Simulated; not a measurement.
# TiSi2: element swaps in one structure, part 2 of 3

The structure type of TiSi2 is kept and its elements are changed: Si → Sn. Wanted are volume, gap and formation energy of each.

DFT PBE, scalar-relativistic, plane waves, PAW. Earlier steps stand in the parts before.

## (4) Rough relaxation on the coarse mesh (TiSn2)

input.yaml

```yaml
crystal:
  lattice:
    - [1.9456581798, -7.4372535657, 0.0]
    - [1.9456581798, 7.4372535657, 0.0]
    - [0.0, 0.0, 3.9259935807]
  atoms:
    - { symbol: Ti, position: [0.896818948, 0.103181052, 0.75] }
    - { symbol: Ti, position: [0.103181052, 0.896818948, 0.25] }
    - { symbol: Sn, position: [0.5591475244, 0.4408524756, 0.75] }
    - { symbol: Sn, position: [0.4408524756, 0.5591475244, 0.25] }
    - { symbol: Sn, position: [0.2498281361, 0.7501718639, 0.75] }
    - { symbol: Sn, position: [0.7501718639, 0.2498281361, 0.25] }
basis:
  ecutwfc: 420
kpoints:
  mp_grid: { grid: [6, 6, 6] }
hamiltonian:
  xc: pbe
scf:
  occupations: { method: gaussian, width: 0.1 }
output:
  forces: true
  stress: true
  eigenvalues: true
relax:
  adjacent_minimum: "off"
  f_tol: 0.05
  max_steps: 60
  cell: { stress_tol: 0.5 }
```

The run is started by

```
$ dft run input.yaml --threads 1 --pin off --max-ram 2560MiB --backend cpu --events-out ev --progress --plain --runs-dir out
```

The program printed:

```text
Warning: RAYON_NUM_THREADS=1 ignored (pool sized by the plan → 1); use --threads N
Engine: dft, aarch64-unknown-linux-gnu
Pseudopotentials: kind: paw
Pseudopotential: Ti, paw, valence charge 12, recommended cutoff 420 eV (normal), Ti.paw
Pseudopotential: Sn, paw, valence charge 14, recommended cutoff 420 eV (normal), Sn.paw
Functional definition: PBE
  parameter kappa = 0.804
  parameter beta = 0.06672455060314922
  exchange = pbe_x(kappa = kappa, mu = beta*pi^2/3)
  correlation = pbe_c(beta = beta)
Crystal: 6 atoms, lattice volume = 113.621 Å³
Basis set: ecut = 420 eV, 2259 PW (Γ), exchange–correlation on 108×108×54 points (8 copies of the dense FFT grid, shifted against one another)
Bands: 48, of which v1, the nominal top of the filled ones, is band 40 counted from 1 (39 counted from 0)
Symmetry: 8 space group operations
Space group: Cmcm (ITA 63), of the structure as read, at distance tolerance 4.8e-5 Å
k-points: 52 of 216
Non-local potential: Ti, projectors of the file, l = 0: 3, l = 1: 2, l = 2: 3, l = 3: 1
Non-local potential: Sn, projectors of the file, l = 0: 2, l = 1: 2, l = 2: 2, l = 3: 2
PAW form: soft (Blöchl's): semilocal exchange-correlation on the pseudo side does not see the compensation charge
PAW one-centre angular grid: Ti, 590 points (default); XC on 64 Gauss nodes
PAW one-centre angular grid: Sn, 590 points (default); XC on 64 Gauss nodes
Initial density: superposition of atomic densities (neutral atoms: chi_scale 0, normalization atom), corrected by the library's trained network
Initial wavefunctions: pseudopotential atomic-orbital guess
Functional: x = pbe(κ = 0.804, μ = 0.2195149727645171), c = pbe(β = 0.06672455060314922)
SCF iter   1: F=—  HF=-29096.011412 eV  |F-HF|=—  |Δ(HF+E_count)|=         —  Δρ=5.90e-3  dr2=1.25e-1  ethr=1.77e-3  ⟨swp⟩=6.8  Hψ=10344  notcnv=0
preconditioner: auto → Kerker (q_TF=auto, 2.573 Å⁻¹)  [metal: Δε(μ)=0.010 eV  Ē_g=16.741 eV  σ=0.100 eV  W_gap=0.05  n_scr=32 (ndim 8)  ℏωp=27.9 eV  f_vac=0.000  D(μ)=2.41/eV (n_scr^D=14)]
SCF iter   2: F=—  HF=-29096.001167 eV  |F-HF|=—  |Δ(HF+E_count)|=   1.02e-2  Δρ=2.94e-3  dr2=4.88e-2  ethr=1.57e-4  ⟨swp⟩=1.1  Hψ=2919  notcnv=0  defer=5
SCF iter   3: F=—  HF=-29095.994957 eV  |F-HF|=—  |Δ(HF+E_count)|=   6.21e-3  Δρ=6.85e-4  dr2=5.30e-3  ethr=6.10e-5  ⟨swp⟩=2.0  Hψ=2729  notcnv=0  defer=5
SCF iter   4: F=—  HF=-29095.994081 eV  |F-HF|=—  |Δ(HF+E_count)|=   8.77e-4  Δρ=2.38e-4  dr2=1.78e-4  ethr=6.63e-6  ⟨swp⟩=2.0  Hψ=2880  notcnv=0  defer=5
SCF iter   5: F=—  HF=-29095.994049 eV  |F-HF|=—  |Δ(HF+E_count)|=   3.13e-5  Δρ=6.90e-5  dr2=1.14e-5  ethr=2.23e-7  ⟨swp⟩=2.0  Hψ=2915  notcnv=0  defer=5
SCF iter   6: F=—  HF=-29095.994039 eV  |F-HF|=—  |Δ(HF+E_count)|=   9.93e-6  Δρ=2.20e-5  dr2=6.73e-7  ethr=1.42e-8  ⟨swp⟩=3.0  Hψ=4256  notcnv=0  defer=33
SCF iter   7: F=-29095.994039 eV  HF=-29095.994039 eV  |F-HF|=4.98e-8  |Δ(HF+E_count)|=   1.34e-7  Δρ=7.13e-6  dr2=7.31e-8  ethr=1.25e-10  ⟨swp⟩=10.5  Hψ=11483  notcnv=0
SCF 1 converged in 7 iterations: F = -29095.994039 eV  dr2 = 7.31e-8
relax step   1: F+E_penalty+E_count = -29095.99403917 eV  Δ(F+E_penalty+E_count) = +0.000e0 eV  max|allowed force component| = 2.230e0 eV/Å  Δτ_max = 0.0000 Å  P = +16.786 GPa  Ω = 113.621 Å³  (7 SCF iters, dr2 threshold 1.00e-7 eV, accepted)
Crystal: 6 atoms, lattice volume = 126.778 Å³
Basis set: ecut = 420 eV, 2487 PW (Γ), exchange–correlation on 108×108×54 points (8 copies of the dense FFT grid, shifted against one another)
Initial density: handed on by an earlier stage of this run
Initial wavefunctions: those handed on with the density
iter 1 solved again at ethr=7.32e-4 eV; its pass at ethr=3.10e-3 eV (dr2=5.86e-1 eV) is discarded
SCF iter   1: F=—  HF=-29097.076074 eV  |F-HF|=—  |Δ(HF+E_count)|=         —  Δρ=1.37e-2  dr2=5.93e-1  ethr=7.32e-4  ⟨swp⟩=1.0  Hψ=12786  notcnv=0
preconditioner: auto → Kerker (q_TF=auto, 2.527 Å⁻¹)  [metal: Δε(μ)=0.017 eV  Ē_g=16.616 eV  σ=0.100 eV  W_gap=0.10  n_scr=40 (ndim 8)  ℏωp=26.4 eV  f_vac=0.000  D(μ)=2.50/eV (n_scr^D=14)]
SCF iter   2: F=—  HF=-29097.017884 eV  |F-HF|=—  |Δ(HF+E_count)|=   5.82e-2  Δρ=6.23e-3  dr2=1.47e-1  ethr=7.32e-4  ⟨swp⟩=2.0  Hψ=3060  notcnv=0
SCF iter   3: F=—  HF=-29096.998264 eV  |F-HF|=—  |Δ(HF+E_count)|=   1.96e-2  Δρ=1.39e-3  dr2=9.45e-3  ethr=1.84e-4  ⟨swp⟩=2.0  Hψ=2738  notcnv=0
SCF iter   4: F=—  HF=-29096.996898 eV  |F-HF|=—  |Δ(HF+E_count)|=   1.37e-3  Δρ=3.61e-4  dr2=6.63e-4  ethr=1.18e-5  ⟨swp⟩=2.0  Hψ=3032  notcnv=0
SCF iter   5: F=—  HF=-29096.996797 eV  |F-HF|=—  |Δ(HF+E_count)|=   1.01e-4  Δρ=1.15e-4  dr2=1.00e-4  ethr=8.28e-7  ⟨swp⟩=2.0  Hψ=2910  notcnv=0  defer=1
SCF iter   6: F=—  HF=-29096.996787 eV  |F-HF|=—  |Δ(HF+E_count)|=   9.53e-6  Δρ=4.31e-5  dr2=5.82e-6  ethr=1.25e-7  ⟨swp⟩=2.0  Hψ=2975  notcnv=0  defer=1
SCF iter   7: F=-29096.996786 eV  HF=-29096.996786 eV  |F-HF|=3.15e-7  |Δ(HF+E_count)|=   1.27e-6  Δρ=1.56e-5  dr2=4.23e-7  ethr=7.50e-10  ⟨swp⟩=8.9  Hψ=12165  notcnv=0
SCF 2 converged in 7 iterations: F = -29096.996786 eV  dr2 = 4.23e-7
relax step   2: F+E_penalty+E_count = -29096.99678581 eV  Δ(F+E_penalty+E_count) = -1.003e0 eV  max|allowed force component| = 8.786e-2 eV/Å  Δτ_max = 0.1200 Å  P = +2.441 GPa  Ω = 126.778 Å³  energy of the carried Pulay correction = -5.113e-3 eV  (7 SCF iters, dr2 threshold 6.00e-7 eV, accepted)
Crystal: 6 atoms, lattice volume = 129.394 Å³
Basis set: ecut = 420 eV, 2527 PW (Γ), exchange–correlation on 108×108×54 points (8 copies of the dense FFT grid, shifted against one another)
iter 1 solved again at ethr=2.59e-5 eV; its pass at ethr=3.10e-3 eV (dr2=2.07e-2 eV) is discarded
SCF iter   1: F=—  HF=-29097.027368 eV  |F-HF|=—  |Δ(HF+E_count)|=         —  Δρ=2.35e-3  dr2=2.07e-2  ethr=2.59e-5  ⟨swp⟩=1.1  Hψ=12300  notcnv=0
preconditioner: auto → Kerker (q_TF=auto, 2.518 Å⁻¹)  [metal: Δε(μ)=0.011 eV  Ē_g=16.298 eV  σ=0.100 eV  W_gap=0.06  n_scr=40 (ndim 8)  ℏωp=26.1 eV  f_vac=0.000  D(μ)=2.54/eV (n_scr^D=14)]
SCF iter   2: F=—  HF=-29097.025444 eV  |F-HF|=—  |Δ(HF+E_count)|=   1.92e-3  Δρ=1.07e-3  dr2=5.44e-3  ethr=2.58e-5  ⟨swp⟩=1.9  Hψ=2618  notcnv=0
SCF iter   3: F=—  HF=-29097.024676 eV  |F-HF|=—  |Δ(HF+E_count)|=   7.68e-4  Δρ=2.47e-4  dr2=3.94e-4  ethr=6.80e-6  ⟨swp⟩=2.0  Hψ=2718  notcnv=0
SCF iter   4: F=—  HF=-29097.024618 eV  |F-HF|=—  |Δ(HF+E_count)|=   5.79e-5  Δρ=7.49e-5  dr2=2.54e-5  ethr=4.92e-7  ⟨swp⟩=2.0  Hψ=3035  notcnv=0
SCF iter   5: F=—  HF=-29097.024614 eV  |F-HF|=—  |Δ(HF+E_count)|=   4.04e-6  Δρ=2.26e-5  dr2=3.23e-6  ethr=3.17e-8  ⟨swp⟩=2.0  Hψ=2928  notcnv=0
SCF iter   6: F=-29097.024613 eV  HF=-29097.024613 eV  |F-HF|=1.43e-7  |Δ(HF+E_count)|=   4.30e-7  Δρ=8.64e-6  dr2=1.79e-7  ethr=7.50e-10  ⟨swp⟩=7.5  Hψ=11045  notcnv=0
SCF 3 converged in 6 iterations: F = -29097.024613 eV  dr2 = 1.79e-7
relax step   3: F+E_penalty+E_count = -29097.02461314 eV  Δ(F+E_penalty+E_count) = -2.783e-2 eV  max|allowed force component| = 5.318e-2 eV/Å  Δτ_max = 0.0016 Å  P = +0.569 GPa  Ω = 129.394 Å³  energy of the carried Pulay correction = -6.063e-3 eV  (6 SCF iters, dr2 threshold 6.00e-7 eV, accepted)
Crystal: 6 atoms, lattice volume = 129.868 Å³
Basis set: ecut = 420 eV, 2521 PW (Γ), exchange–correlation on 108×108×54 points (8 copies of the dense FFT grid, shifted against one another)
iter 1 solved again at ethr=1.82e-6 eV; its pass at ethr=3.10e-3 eV (dr2=1.46e-3 eV) is discarded
SCF iter   1: F=—  HF=-29097.026709 eV  |F-HF|=—  |Δ(HF+E_count)|=         —  Δρ=1.07e-3  dr2=1.40e-3  ethr=1.82e-6  ⟨swp⟩=2.6  Hψ=13142  notcnv=0
preconditioner: auto → Kerker (q_TF=auto, 2.517 Å⁻¹)  [metal: Δε(μ)=0.008 eV  Ē_g=16.224 eV  σ=0.100 eV  W_gap=0.05  n_scr=40 (ndim 8)  ℏωp=26.1 eV  f_vac=0.000  D(μ)=2.75/eV (n_scr^D=14)]
SCF iter   2: F=—  HF=-29097.026466 eV  |F-HF|=—  |Δ(HF+E_count)|=   2.43e-4  Δρ=6.00e-4  dr2=5.51e-4  ethr=1.74e-6  ⟨swp⟩=1.1  Hψ=2500  notcnv=0
SCF iter   3: F=—  HF=-29097.026339 eV  |F-HF|=—  |Δ(HF+E_count)|=   1.27e-4  Δρ=1.06e-4  dr2=3.04e-5  ethr=6.88e-7  ⟨swp⟩=2.0  Hψ=2997  notcnv=0
SCF iter   4: F=—  HF=-29097.026333 eV  |F-HF|=—  |Δ(HF+E_count)|=   6.18e-6  Δρ=3.04e-5  dr2=1.63e-6  ethr=3.80e-8  ⟨swp⟩=2.0  Hψ=3099  notcnv=0
iter 5 did not close the SCF: its close was put off for the readings that it lacked (scf_convergence_deferred on its scf_iter line)
SCF iter   5: F=-29097.026333 eV  HF=-29097.026333 eV  |F-HF|=5.70e-8  |Δ(HF+E_count)|=   3.28e-8  Δρ=8.87e-6  dr2=1.17e-7  ethr=2.04e-9  ⟨swp⟩=2.6  Hψ=4063  notcnv=0
SCF iter   6: F=-29097.026333 eV  HF=-29097.026333 eV  |F-HF|=5.67e-9  |Δ(HF+E_count)|=   1.44e-8  Δρ=2.23e-6  dr2=9.91e-9  ethr=1.46e-10  ⟨swp⟩=3.1  Hψ=9408  notcnv=0
SCF 4 converged in 6 iterations: F = -29097.026333 eV  dr2 = 9.91e-9
relax step   4: F+E_penalty+E_count = -29097.02633287 eV  Δ(F+E_penalty+E_count) = -1.720e-3 eV  max|allowed force component| = 7.035e-2 eV/Å  Δτ_max = 0.0130 Å  P = +0.129 GPa  Ω = 129.868 Å³  energy of the carried Pulay correction = -6.234e-3 eV  (6 SCF iters, dr2 threshold 6.00e-7 eV, accepted)
Crystal: 6 atoms, lattice volume = 130.128 Å³
Basis set: ecut = 420 eV, 2529 PW (Γ), exchange–correlation on 108×108×54 points (8 copies of the dense FFT grid, shifted against one another)
iter 1 solved again at ethr=6.27e-7 eV; its pass at ethr=3.10e-3 eV (dr2=5.02e-4 eV) is discarded
SCF iter   1: F=—  HF=-29097.027572 eV  |F-HF|=—  |Δ(HF+E_count)|=         —  Δρ=5.22e-4  dr2=5.44e-4  ethr=6.27e-7  ⟨swp⟩=3.0  Hψ=11492  notcnv=0
preconditioner: auto → Kerker (q_TF=auto, 2.516 Å⁻¹)  [metal: Δε(μ)=0.002 eV  Ē_g=16.226 eV  σ=0.100 eV  W_gap=0.01  n_scr=40 (ndim 8)  ℏωp=26.0 eV  f_vac=0.000  D(μ)=2.67/eV (n_scr^D=14)]
SCF iter   2: F=—  HF=-29097.027508 eV  |F-HF|=—  |Δ(HF+E_count)|=   6.41e-5  Δρ=2.72e-4  dr2=1.69e-4  ethr=6.27e-7  ⟨swp⟩=1.7  Hψ=2560  notcnv=0
SCF iter   3: F=—  HF=-29097.027470 eV  |F-HF|=—  |Δ(HF+E_count)|=   3.74e-5  Δρ=5.48e-5  dr2=1.26e-5  ethr=2.11e-7  ⟨swp⟩=2.0  Hψ=2816  notcnv=0
SCF iter   4: F=—  HF=-29097.027467 eV  |F-HF|=—  |Δ(HF+E_count)|=   2.69e-6  Δρ=1.94e-5  dr2=8.51e-7  ethr=1.58e-8  ⟨swp⟩=2.0  Hψ=3039  notcnv=0
iter 5 did not close the SCF: its close was put off for the readings that it lacked (scf_convergence_deferred on its scf_iter line)
SCF iter   5: F=-29097.027467 eV  HF=-29097.027467 eV  |F-HF|=8.43e-8  |Δ(HF+E_count)|=   1.20e-7  Δρ=6.29e-6  dr2=1.12e-7  ethr=1.06e-9  ⟨swp⟩=3.0  Hψ=4671  notcnv=0
SCF iter   6: F=-29097.027467 eV  HF=-29097.027467 eV  |F-HF|=6.51e-9  |Δ(HF+E_count)|=   1.66e-8  Δρ=1.82e-6  dr2=9.47e-9  ethr=1.40e-10  ⟨swp⟩=2.9  Hψ=8686  notcnv=0
SCF 5 converged in 6 iterations: F = -29097.027467 eV  dr2 = 9.47e-9
relax step   5: F+E_penalty+E_count = -29097.02746734 eV  Δ(F+E_penalty+E_count) = -1.134e-3 eV  max|allowed force component| = 3.707e-3 eV/Å  Δτ_max = 0.0079 Å  P = +0.013 GPa  Ω = 130.128 Å³  energy of the carried Pulay correction = -6.327e-3 eV  (6 SCF iters, dr2 threshold 3.09e-7 eV, accepted)
Basis set: ecut = 420 eV, 2529 PW (Γ), exchange–correlation on 108×108×60 points (8 copies of the dense FFT grid, shifted against one another)
Initial wavefunctions: pseudopotential atomic-orbital guess (no wavefunctions were taken with the density)
iter 1 solved again at ethr=6.45e-8 eV; its pass at ethr=3.10e-3 eV (dr2=5.16e-5 eV) is discarded
SCF iter   1: F=—  HF=-29097.032913 eV  |F-HF|=—  |Δ(HF+E_count)|=         —  Δρ=2.98e-4  dr2=5.70e-6  ethr=6.45e-8  ⟨swp⟩=4.0  Hψ=16797  notcnv=0
preconditioner: auto → Kerker (q_TF=auto, 2.516 Å⁻¹)  [metal: Δε(μ)=0.002 eV  Ē_g=16.218 eV  σ=0.100 eV  W_gap=0.01  n_scr=40 (ndim 8)  ℏωp=26.0 eV  f_vac=0.000  D(μ)=2.67/eV (n_scr^D=14)]
SCF iter   2: F=—  HF=-29097.033228 eV  |F-HF|=—  |Δ(HF+E_count)|=   3.15e-4  Δρ=1.52e-4  dr2=2.57e-6  ethr=7.13e-9  ⟨swp⟩=2.0  Hψ=4160  notcnv=0
SCF iter   3: F=—  HF=-29097.033313 eV  |F-HF|=—  |Δ(HF+E_count)|=   8.45e-5  Δρ=2.30e-5  dr2=1.61e-7  ethr=3.21e-9  ⟨swp⟩=3.0  Hψ=4711  notcnv=0
SCF iter   4: F=—  HF=-29097.033314 eV  |F-HF|=—  |Δ(HF+E_count)|=   1.53e-6  Δρ=2.58e-6  dr2=8.15e-9  ethr=2.01e-10  ⟨swp⟩=2.0  Hψ=3122  notcnv=0
iter 5 did not close the SCF: its close was put off for the readings that it lacked (scf_convergence_deferred on its scf_iter line)
SCF iter   5: F=-29097.033314 eV  HF=-29097.033314 eV  |F-HF|=3.09e-10  |Δ(HF+E_count)|=  4.73e-10  Δρ=3.68e-7  dr2=4.52e-10  ethr=1.02e-11  ⟨swp⟩=2.5  Hψ=3655  notcnv=0
SCF iter   6: F=-29097.033314 eV  HF=-29097.033314 eV  |F-HF|=5.46e-11  |Δ(HF+E_count)|=  2.55e-11  Δρ=1.21e-7  dr2=7.96e-11  ethr=1.00e-12  ⟨swp⟩=3.2  Hψ=7803  notcnv=0
SCF 6 converged in 6 iterations: F = -29097.033314 eV  dr2 = 7.96e-11
relax step   6: F+E_penalty+E_count = -29097.03331429 eV  Δ(F+E_penalty+E_count) = -5.847e-3 eV  max|allowed force component| = 4.140e-3 eV/Å  Δτ_max = 0.0000 Å  P = +0.019 GPa  Ω = 130.128 Å³  stress off target by 4.00e-2 GPa  SCF on the basis re-selected at this cell (its energy is not comparable with the rows above)  (6 SCF iters)
basis re-selected at this cell: Δ(F+E_penalty+E_count) = -5.847e-3 eV, ΔP = +0.006 GPa vs the last step (what re-selecting the basis moved, of the pressure what is left beyond the Pulay correction that the steps carried, after the strain that the cell walked since its last selection, with what the two solves' SCF thresholds leave and, on support functions, any second-order correction that the steps lacked; it is no measure of the basis error at this ecutwfc). The dense FFT grid was sized anew with the basis: this SCF ran on 54×54×30 points, the steps before it on 54×54×27, so part of this shift can come from that change (see relax.cell in the input reference). This SCF's stress stands 4.00e-2 GPa from its target on what of the cell is left free (relax.cell.stress_tol is 5.00e-1 GPa) and its largest allowed force component is 4.14e-3 eV/Å (relax.f_tol is 5.00e-2 eV/Å): within both
SCF converged after 6 iterations
Free energy (F): -29097.033314 eV
Harris-Foulkes:  -29097.033314 eV  (|F-HF|=5.46e-11)
Internal energy: -29097.019944 eV  (E = F + TS)
E sigma→0 (E₀):  -29097.026629 eV
Entropy (-TS):   -0.013371 eV (-2.228 meV/atom)
Fermi energy:    13.249814 eV
--- Per-component energies (eV) ---
  E_band       = -536.888825
  E_kinetic    = 1295.517502
  E_local      = -4649.756484  (includes V_loc(G=0)·N_el)
  E_nonlocal   = -107.972427
  E_hartree    = 2664.994866
  E_xc         = -1725.292101
  E_vxc        = -629.176116  (∫ρ·V_xc dr)
  E_paw        = -18648.534399  (= ΣΔE_a)
  E_vpaw       = -1775.491290  (= ΣTr[D̂ρ^β])
  E_aug_tail   = 0.000234  (compensation charges beyond the density's cutoff)
  E_ewald      = -7925.977135
  E_smearing   = -0.013371  (= −TS)
  E_closure    = -0.000000  (closes the sum)
  Σ components = -29097.033314   (vs F -29097.033314, Δ=0.00e0)
--- Forces (eV/Å), atoms counted from 1 ---
  atom   1  Ti     0.00000000     0.00414009    -0.00000000
  atom   2  Ti    -0.00000000    -0.00414009     0.00000000
  atom   3  Sn    -0.00000000     0.00371654     0.00000000
  atom   4  Sn     0.00000000    -0.00371654    -0.00000000
  atom   5  Sn     0.00000000    -0.00291988    -0.00000000
  atom   6  Sn    -0.00000000     0.00291988     0.00000000
  max |Σ_I F_I| component: 3.47e-18 eV/Å
--- Stress (GPa, compression-positive) ---
        0.039971      -0.000000       0.000000
       -0.000000      -0.001102       0.000000
        0.000000       0.000000       0.017783
  P = ⅓ Tr σ = 0.0189 GPa (0.189 kbar)
--- Band table (eV; the first three rows and the last of 52) ---
  k-point 0: bands = ["-44.1462", "-44.1450", "-20.4496", "-20.4443", "-20.4294", "-20.4273", "-20.3963", "-20.3805", "-8.8105", "-8.6135", "-8.4986", "-8.4874", "-8.4454", "-8.4440", "-8.3964", "-8.3169", "-8.2818", "-8.2762", "-8.2722", "-8.2535", "-8.2220", "-8.2154", "-8.2063", "-8.2017", "-8.1921", "-8.1431", "-8.1166", "-8.0326", "1.6425", "3.9025", "5.4066", "9.9121", "10.2899", "10.7912", "11.3045", "11.5404", "11.6378", "11.8800", "12.0695", "13.4328", "13.5794", "13.7046", "13.7913", "14.1988", "14.5379", "14.8751", "14.9741", "15.3532"]
  k-point 1: bands = ["-44.1460", "-44.1450", "-20.4516", "-20.4470", "-20.4294", "-20.4276", "-20.3949", "-20.3813", "-8.7632", "-8.5849", "-8.4766", "-8.4730", "-8.4379", "-8.4328", "-8.3825", "-8.3165", "-8.2902", "-8.2840", "-8.2708", "-8.2695", "-8.2447", "-8.2240", "-8.2114", "-8.2038", "-8.1889", "-8.1480", "-8.1275", "-8.0899", "1.8911", "4.1345", "5.5772", "7.9296", "9.8442", "11.0070", "11.1873", "11.7481", "11.9300", "11.9354", "12.2755", "13.2272", "13.5579", "13.6765", "13.8774", "14.0505", "14.6576", "14.7529", "14.8610", "15.5365"]
  k-point 2: bands = ["-44.1457", "-44.1451", "-20.4552", "-20.4527", "-20.4293", "-20.4282", "-20.3914", "-20.3836", "-8.6309", "-8.5096", "-8.4344", "-8.4246", "-8.4121", "-8.4024", "-8.3511", "-8.3265", "-8.3205", "-8.3048", "-8.3023", "-8.2861", "-8.2778", "-8.2614", "-8.2436", "-8.2418", "-8.1949", "-8.1850", "-8.1532", "-8.1453", "2.6329", "4.8193", "5.3214", "6.5999", "8.2424", "9.8030", "11.4564", "11.7285", "12.1477", "12.2282", "12.9374", "13.2512", "13.4954", "13.6975", "13.8032", "14.3816", "14.7491", "15.0081", "15.2776", "15.5071"]
  k-point 51: bands = ["-44.1453", "-44.1453", "-20.4563", "-20.4563", "-20.4289", "-20.4289", "-20.3872", "-20.3872", "-8.4423", "-8.4423", "-8.4077", "-8.4077", "-8.3891", "-8.3891", "-8.3636", "-8.3636", "-8.3617", "-8.3617", "-8.3379", "-8.3379", "-8.2838", "-8.2838", "-8.2773", "-8.2773", "-8.1904", "-8.1904", "-8.1472", "-8.1472", "4.0681", "4.0681", "5.2027", "5.2027", "10.2870", "10.2870", "10.6561", "10.6561", "11.8045", "11.8045", "12.8338", "12.8338", "13.3915", "13.3915", "13.9371", "13.9371", "14.7887", "14.7887", "15.3905", "15.3905"]
--- Relaxed structure (5 steps of the walk, 5 accepted, 1 SCFs on fresh bases) ---
  F+E_penalty+E_count = -29097.03331429 eV   max|allowed force component| = 4.140e-3 eV/Å   (the final SCF, on the basis selected at the relaxed cell)
  cell:  # Å, volume = 130.1283 Å³
    - [2.0257465285869927, -7.655059241626616, -3.674233162238601e-33]
    - [2.0257465285869927, 7.655059241626616, 1.3532322454821522e-33]
    - [-1.0927957538003293e-33, 1.326954684517688e-33, 4.1957348393542855]
  atoms:
    - { symbol: Ti, position: [0.8965647567014954, 0.10343524329850462, 0.7500000000000001] }
    - { symbol: Ti, position: [0.10343524329850462, 0.8965647567014954, 0.25000000000000006] }
    - { symbol: Sn, position: [0.567670227165602, 0.432329772834398, 0.7500000000000001] }
    - { symbol: Sn, position: [0.432329772834398, 0.567670227165602, 0.25000000000000006] }
    - { symbol: Sn, position: [0.2500665918240821, 0.7499334081759179, 0.7500000000000001] }
    - { symbol: Sn, position: [0.7499334081759179, 0.2500665918240821, 0.25000000000000006] }
```

Run time: 2 min. Hardware: 1 thread of Arm Neoverse V2, shared host; peak memory 0.56 GiB.

Step by step:

| step | E - E(step 1) (eV/cell) | largest force component (eV/Å) | pressure (GPa) | volume (Å³) |
| --- | --- | --- | --- | --- |
| 1 | 0.0000 | 2.2296 | 16.79 | 113.62 |
| 2 | -1.0027 | 0.0879 | 2.44 | 126.78 |
| 3 | -1.0306 | 0.0532 | 0.57 | 129.39 |
| 4 | -1.0323 | 0.0703 | 0.13 | 129.87 |
| 5 | -1.0334 | 0.0037 | 0.01 | 130.13 |
| 6 | -1.0393 | 0.0041 | 0.02 | 130.13 |

Step 1 is the start. Step 6 repeats the geometry before it on a plane-wave basis chosen anew for that cell, so its energy need not be comparable with the rows above.

Lengths and angles in the start's conventional setting:

|  | before | after | change |
| --- | --- | --- | --- |
| a (Å) | 3.891 | 4.051 | +4.1 % |
| b (Å) | 14.875 | 15.310 | +2.9 % |
| c (Å) | 3.926 | 4.196 | +6.9 % |
| volume (Å³/atom) | 18.94 | 21.69 | +14.5 % |
| shortest distance (Å) | 2.636 | 2.916 | +10.6 % |
| space group (0.01 Å) | Cmcm | Cmcm | same |

Forces and stress were held to the start's 8 operations: a distortion of lower symmetry was not tested.

(Part 2 of 3 ends here.)
